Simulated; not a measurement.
**H₅N₂OY: a short trajectory**

Aim: follow H₅N₂OY for 30 steps at constant energy (1000 K) and see how far bonds stretch and how energy moves between motion and potential.

Program: an electronic-structure code, Gaussian basis. Level of theory: BLYP/def2-SVP with D3(BJ) with three-body dispersion. These are calculated values, not measurements.

## Step 1: Structure used throughout

An earlier PBE0-D4 in a triple-zeta def2 set relaxation fixed the geometry. Y takes the def2 core potential; no spin-orbit term is included.

9 atoms, charge 0, spin multiplicity 1.

Atoms are counted from 1 here; the program's logs count them from 0.

Bond lengths: N1–Y2 2.156 Å, N1–H5 1.013 Å, N1–H6 1.014 Å, Y2–N3 2.156 Å, Y2–O4 2.028 Å, N3–H7 1.014 Å, N3–H8 1.013 Å, O4–H9 0.952 Å. Angles: Y2–N1–H5 127.5°, Y2–N1–H6 126.6°, H5–N1–H6 105.9°, N1–Y2–N3 117.8°, N1–Y2–O4 121.1°, N3–Y2–O4 121.1°, Y2–N3–H7 126.6°, Y2–N3–H8 127.5°, H7–N3–H8 105.9°, Y2–O4–H9 179.9°.

Geometry (Å):

```xyz
9
H5N2OY
N    -1.03420    1.67975    0.36683
Y    -0.17303   -0.27221    0.05745
N     1.86216   -0.37483   -0.64581
O    -1.24184   -1.95747    0.41710
H    -1.96885    1.89764    0.69130
H    -0.57776    2.57222    0.21507
H     2.47095    0.40955   -0.85064
H     2.40729   -1.20687   -0.83788
H    -1.74473   -2.74777    0.58657
```

## Step 2: The run

File in.yaml:

```yaml
crystal:
  periodic: [false, false, false]
  atoms:
    - {symbol: N, position_ang: [-1.034198, 1.679747, 0.366830]}
    - {symbol: Y, position_ang: [-0.173032, -0.272211, 0.057452]}
    - {symbol: N, position_ang: [1.862161, -0.374827, -0.645812]}
    - {symbol: O, position_ang: [-1.241837, -1.957472, 0.417102]}
    - {symbol: H, position_ang: [-1.968848, 1.897637, 0.691304]}
    - {symbol: H, position_ang: [-0.577758, 2.572216, 0.215066]}
    - {symbol: H, position_ang: [2.470946, 0.409549, -0.850636]}
    - {symbol: H, position_ang: [2.407292, -1.206869, -0.837876]}
    - {symbol: H, position_ang: [-1.744735, -2.747768, 0.586568]}
basis:
  gaussian: {orbitals: def2-SVP}
hamiltonian: {xc: {name: BLYP}, dispersion: d3bjatm}
md: {timestep: 0.5 fs, n_steps: 30, ensemble: nve, temperature: 1000, initial_velocities: maxwell_boltzmann, seed: 514}
```

Launch:

```sh
dft run in.yaml --threads 4 --pin off --events-out ev --progress --plain --max-ram 10444MiB
```

The log of the run:

```text
Functional definition: BLYP
  name "BLYP"
  cite "Becke, Phys. Rev. A 38, 3098 (1988) doi:10.1103/PhysRevA.38.3098"
  cite "Lee, Yang & Parr, Phys. Rev. B 37, 785 (1988) doi:10.1103/PhysRevB.37.785"
  parameter beta = 0.0042
  parameter a = 0.04918
  parameter b = 0.132
  parameter c = 0.2533
  parameter d = 0.349
  exchange = b88_x(beta = beta)
  correlation = lyp_c(a = a, b = b, c = c, d = d)
1066 factors; their error is unknown
mean field evaluation 1: about -6119.8741 eV, gradient 1.2e2 eV
mean field evaluation 2: about -5890.4230 eV, gradient 2.7e2 eV
mean field evaluation 4: about -6145.6292 eV, gradient 3.8e1 eV
mean field evaluation 8: about -6148.5747 eV, gradient 1.0e-1 eV
mean field evaluation 16: about -6148.5382 eV, gradient 9.4e-4 eV
mean field -6148.53816893 eV, -225.9546100794 hartree, gradient 6.2e-5 eV, S^2 0.000000; 0 other end points of the search recorded, 0 dependent functions left out
the calculation of the forces begins
reference -6148.53858248 eV, -225.9546252770 hartree; 19, 19 occupied and 79, 79 virtual orbitals, 1066 factors
md step     0: t =     0.00 fs  T =  1000.0 K  F+E_penalty+E_count = -6148.84032497 eV  E_kin = 0.904820 eV  conserved = -6147.93550498 eV  (28 SCF iters)
these checks for a lower state are left out or cut short: starts, cluster_reference, orbital_swaps, neighbouring_geometries, increment
1066 factors; their error is unknown
mean field -6148.50788477 eV, -225.9534971569 hartree, gradient 2.1e-5 eV, S^2 0.000000; 0 other end points of the search recorded, 0 dependent functions left out
the calculation of the forces begins
reference -6148.50829855 eV, -225.9535123631 hartree; 19, 19 occupied and 79, 79 virtual orbitals, 1066 factors
md step     1: t =     0.50 fs  T =   967.6 K  F+E_penalty+E_count = -6148.80999588 eV  E_kin = 0.875519 eV  conserved = -6147.93447724 eV  (30 SCF iters)
these checks for a lower state are left out or cut short: starts, cluster_reference, orbital_swaps, neighbouring_geometries, increment
1066 factors; their error is unknown
mean field evaluation 32: about -6148.4641 eV, gradient 2.2e-5 eV
mean field -6148.46407691 eV, -225.9518872480 hartree, gradient 2.2e-5 eV, S^2 0.000000; 0 other end points of the search recorded, 0 dependent functions left out
the calculation of the forces begins
reference -6148.46449099 eV, -225.9519024649 hartree; 19, 19 occupied and 79, 79 virtual orbitals, 1066 factors
md step     2: t =     1.00 fs  T =   920.7 K  F+E_penalty+E_count = -6148.76606653 eV  E_kin = 0.833108 eV  conserved = -6147.93295894 eV  (29 SCF iters)
[... from here on, the SCF cycles and remarks between the steps are left out ...]
md step     3: t =     1.50 fs  T =   883.3 K  F+E_penalty+E_count = -6148.73119636 eV  E_kin = 0.799269 eV  conserved = -6147.93192745 eV  (27 SCF iters)
md step     4: t =     2.00 fs  T =   871.6 K  F+E_penalty+E_count = -6148.72076286 eV  E_kin = 0.788611 eV  conserved = -6147.93215176 eV  (29 SCF iters)
md step     5: t =     2.50 fs  T =   882.5 K  F+E_penalty+E_count = -6148.73191798 eV  E_kin = 0.798518 eV  conserved = -6147.93339964 eV  (30 SCF iters)
md step     6: t =     3.00 fs  T =   897.5 K  F+E_penalty+E_count = -6148.74676428 eV  E_kin = 0.812091 eV  conserved = -6147.93467299 eV  (29 SCF iters)
md step     7: t =     3.50 fs  T =   896.6 K  F+E_penalty+E_count = -6148.74645659 eV  E_kin = 0.811267 eV  conserved = -6147.93518993 eV  (30 SCF iters)
md step     8: t =     4.00 fs  T =   870.8 K  F+E_penalty+E_count = -6148.72278946 eV  E_kin = 0.787902 eV  conserved = -6147.93488792 eV  (31 SCF iters)
md step     9: t =     4.50 fs  T =   824.0 K  F+E_penalty+E_count = -6148.67973937 eV  E_kin = 0.745576 eV  conserved = -6147.93416328 eV  (31 SCF iters)
md step    10: t =     5.00 fs  T =   767.6 K  F+E_penalty+E_count = -6148.62801011 eV  E_kin = 0.694574 eV  conserved = -6147.93343615 eV  (30 SCF iters)
md step    11: t =     5.50 fs  T =   713.7 K  F+E_penalty+E_count = -6148.57875063 eV  E_kin = 0.645815 eV  conserved = -6147.93293609 eV  (30 SCF iters)
md step    12: t =     6.00 fs  T =   671.0 K  F+E_penalty+E_count = -6148.53987347 eV  E_kin = 0.607178 eV  conserved = -6147.93269593 eV  (31 SCF iters)
md step    13: t =     6.50 fs  T =   644.0 K  F+E_penalty+E_count = -6148.51531128 eV  E_kin = 0.582674 eV  conserved = -6147.93263766 eV  (31 SCF iters)
md step    14: t =     7.00 fs  T =   633.6 K  F+E_penalty+E_count = -6148.50601377 eV  E_kin = 0.573337 eV  conserved = -6147.93267648 eV  (30 SCF iters)
md step    15: t =     7.50 fs  T =   639.2 K  F+E_penalty+E_count = -6148.51112654 eV  E_kin = 0.578325 eV  conserved = -6147.93280137 eV  (31 SCF iters)
md step    16: t =     8.00 fs  T =   657.7 K  F+E_penalty+E_count = -6148.52817630 eV  E_kin = 0.595090 eV  conserved = -6147.93308589 eV  (31 SCF iters)
md step    17: t =     8.50 fs  T =   683.6 K  F+E_penalty+E_count = -6148.55211639 eV  E_kin = 0.618500 eV  conserved = -6147.93361649 eV  (30 SCF iters)
md step    18: t =     9.00 fs  T =   707.3 K  F+E_penalty+E_count = -6148.57431096 eV  E_kin = 0.639941 eV  conserved = -6147.93437019 eV  (29 SCF iters)
md step    19: t =     9.50 fs  T =   716.3 K  F+E_penalty+E_count = -6148.58323587 eV  E_kin = 0.648124 eV  conserved = -6147.93511166 eV  (30 SCF iters)
md step    20: t =    10.00 fs  T =   699.5 K  F+E_penalty+E_count = -6148.56833008 eV  E_kin = 0.632937 eV  conserved = -6147.93539326 eV  (29 SCF iters)
md step    21: t =    10.50 fs  T =   654.2 K  F+E_penalty+E_count = -6148.52670206 eV  E_kin = 0.591912 eV  conserved = -6147.93479027 eV  (29 SCF iters)
md step    22: t =    11.00 fs  T =   591.8 K  F+E_penalty+E_count = -6148.46889935 eV  E_kin = 0.535515 eV  conserved = -6147.93338457 eV  (28 SCF iters)
md step    23: t =    11.50 fs  T =   535.8 K  F+E_penalty+E_count = -6148.41688274 eV  E_kin = 0.484847 eV  conserved = -6147.93203580 eV  (29 SCF iters)
md step    24: t =    12.00 fs  T =   507.6 K  F+E_penalty+E_count = -6148.39109608 eV  E_kin = 0.459311 eV  conserved = -6147.93178483 eV  (30 SCF iters)
md step    25: t =    12.50 fs  T =   511.5 K  F+E_penalty+E_count = -6148.39556418 eV  E_kin = 0.462790 eV  conserved = -6147.93277421 eV  (30 SCF iters)
md step    26: t =    13.00 fs  T =   532.3 K  F+E_penalty+E_count = -6148.41576678 eV  E_kin = 0.481646 eV  conserved = -6147.93412122 eV  (30 SCF iters)
md step    27: t =    13.50 fs  T =   548.3 K  F+E_penalty+E_count = -6148.43105965 eV  E_kin = 0.496151 eV  conserved = -6147.93490913 eV  (31 SCF iters)
md step    28: t =    14.00 fs  T =   545.2 K  F+E_penalty+E_count = -6148.42824587 eV  E_kin = 0.493335 eV  conserved = -6147.93491087 eV  (31 SCF iters)
md step    29: t =    14.50 fs  T =   520.9 K  F+E_penalty+E_count = -6148.40574136 eV  E_kin = 0.471313 eV  conserved = -6147.93442885 eV  (31 SCF iters)
these checks for a lower state are left out or cut short: starts, cluster_reference, orbital_swaps, neighbouring_geometries, increment
1066 factors; their error is unknown
mean field -6148.06870951 eV, -225.9373577638 hartree, gradient 8.5e-6 eV, S^2 0.000000; 0 other end points of the search recorded, 0 dependent functions left out
the calculation of the forces begins
reference -6148.06912829 eV, -225.9373731537 hartree; 19, 19 occupied and 79, 79 virtual orbitals, 1066 factors
1066 factors; their error is unknown
mean field evaluation 256: about -6148.0896 eV, gradient 2.8e0 eV
mean field -6148.06870951 eV, -225.9373577638 hartree, gradient 1.0e-5 eV, S^2 0.000000; 1 other end points of the search recorded, 0 dependent functions left out
the calculation of the forces begins
reference -6148.06912829 eV, -225.9373731537 hartree; 19, 19 occupied and 79, 79 virtual orbitals, 1066 factors
md step    30: t =    15.00 fs  T =   481.8 K  F+E_penalty+E_count = -6148.36977238 eV  E_kin = 0.435940 eV  conserved = -6147.93383197 eV  (30 SCF iters)
Total energy: -6148.37019116 eV, -225.9484370102 hartree
Atom 0 at    -1.079676     1.682735     0.431674 Å, force    -0.094789     0.864021    -1.020851 eV/Å
Atom 1 at    -0.193911    -0.249033     0.053897 Å, force     1.925689     0.682859    -0.617581 eV/Å
Atom 2 at     1.942017    -0.493415    -0.686401 Å, force    -0.044664     0.168001     0.686275 eV/Å
Atom 3 at    -1.189063    -1.942489     0.448573 Å, force    -0.598454    -2.024111    -0.643504 eV/Å
Atom 4 at    -1.930910     1.903423     0.987664 Å, force     0.355742     0.337219    -0.489883 eV/Å
Atom 5 at    -0.906786     2.433597    -0.330205 Å, force    -0.472864    -0.867525     1.557523 eV/Å
Atom 6 at     2.763426     0.172928    -0.663615 Å, force    -0.787292    -0.694469    -0.186112 eV/Å
Atom 7 at     2.359985    -1.457317    -0.649811 Å, force    -0.159845     0.687757    -0.151473 eV/Å
Atom 8 at    -1.172628    -2.803660    -0.062615 Å, force    -0.123523     0.846248     0.865606 eV/Å
Dipole moment:    -0.019645    -0.067987    -0.199488 e Å
```

Run time: 27 s. Hardware: 4 threads of AMD EPYC 7B13, shared host.

## Step 3: Frames and traces

One row in 2; energies are counted from the first frame:

```tsv
time (fs)	T (K)	potential (meV)	conserved (meV)	N1–H6 (Å)
0.0	1000	0.0	0.00	1.014
1.0	921	74.3	2.55	0.976
2.0	872	119.6	3.35	0.968
3.0	898	93.6	0.83	0.996
4.0	871	117.5	0.62	1.044
5.0	768	212.3	2.07	1.091
6.0	671	300.5	2.81	1.122
7.0	634	334.3	2.83	1.128
8.0	658	312.1	2.42	1.108
9.0	707	266.0	1.14	1.067
10.0	700	272.0	0.11	1.015
11.0	592	371.4	2.12	0.974
12.0	508	449.2	3.72	0.963
13.0	532	424.6	1.38	0.988
14.0	545	412.1	0.59	1.036
15.0	482	470.6	1.67	1.084
```

Positions (Å) and forces (eV/Å) at 15.0 fs:

```xyz
9

N    -1.080    1.683    0.432   -0.095    0.864   -1.021
Y    -0.194   -0.249    0.054    1.926    0.683   -0.618
N     1.942   -0.493   -0.686   -0.045    0.168    0.686
O    -1.189   -1.942    0.449   -0.598   -2.024   -0.644
H    -1.931    1.903    0.988    0.356    0.337   -0.490
H    -0.907    2.434   -0.330   -0.473   -0.868    1.558
H     2.763    0.173   -0.664   -0.787   -0.694   -0.186
H     2.360   -1.457   -0.650   -0.160    0.688   -0.151
H    -1.173   -2.804   -0.063   -0.124    0.846    0.866
```

## Step 4: Results

| quantity | value |
| --- | --- |
| length | 30 steps of 0.5 fs |
| temperature, first and last frame | 1000, 482 K |
| temperature, second half | mean 596 K, from 482 to 716 K |
| swing of the potential | 471 meV |
| largest change of the conserved energy | 3.72 meV |
| range of N1–H6 | 0.963 to 1.128 Å |

What this shows: The temperature starts at 1000 K and ranges from 482 to 1000 K; in so small a system it swings widely. The conserved energy moves by 3.72 meV, 0.8 % of the potential's swing, so the step is short enough for this stretch. N1–H6 swings most, by 0.17 Å; no bond breaks. A run of 15 fs gives no averages.
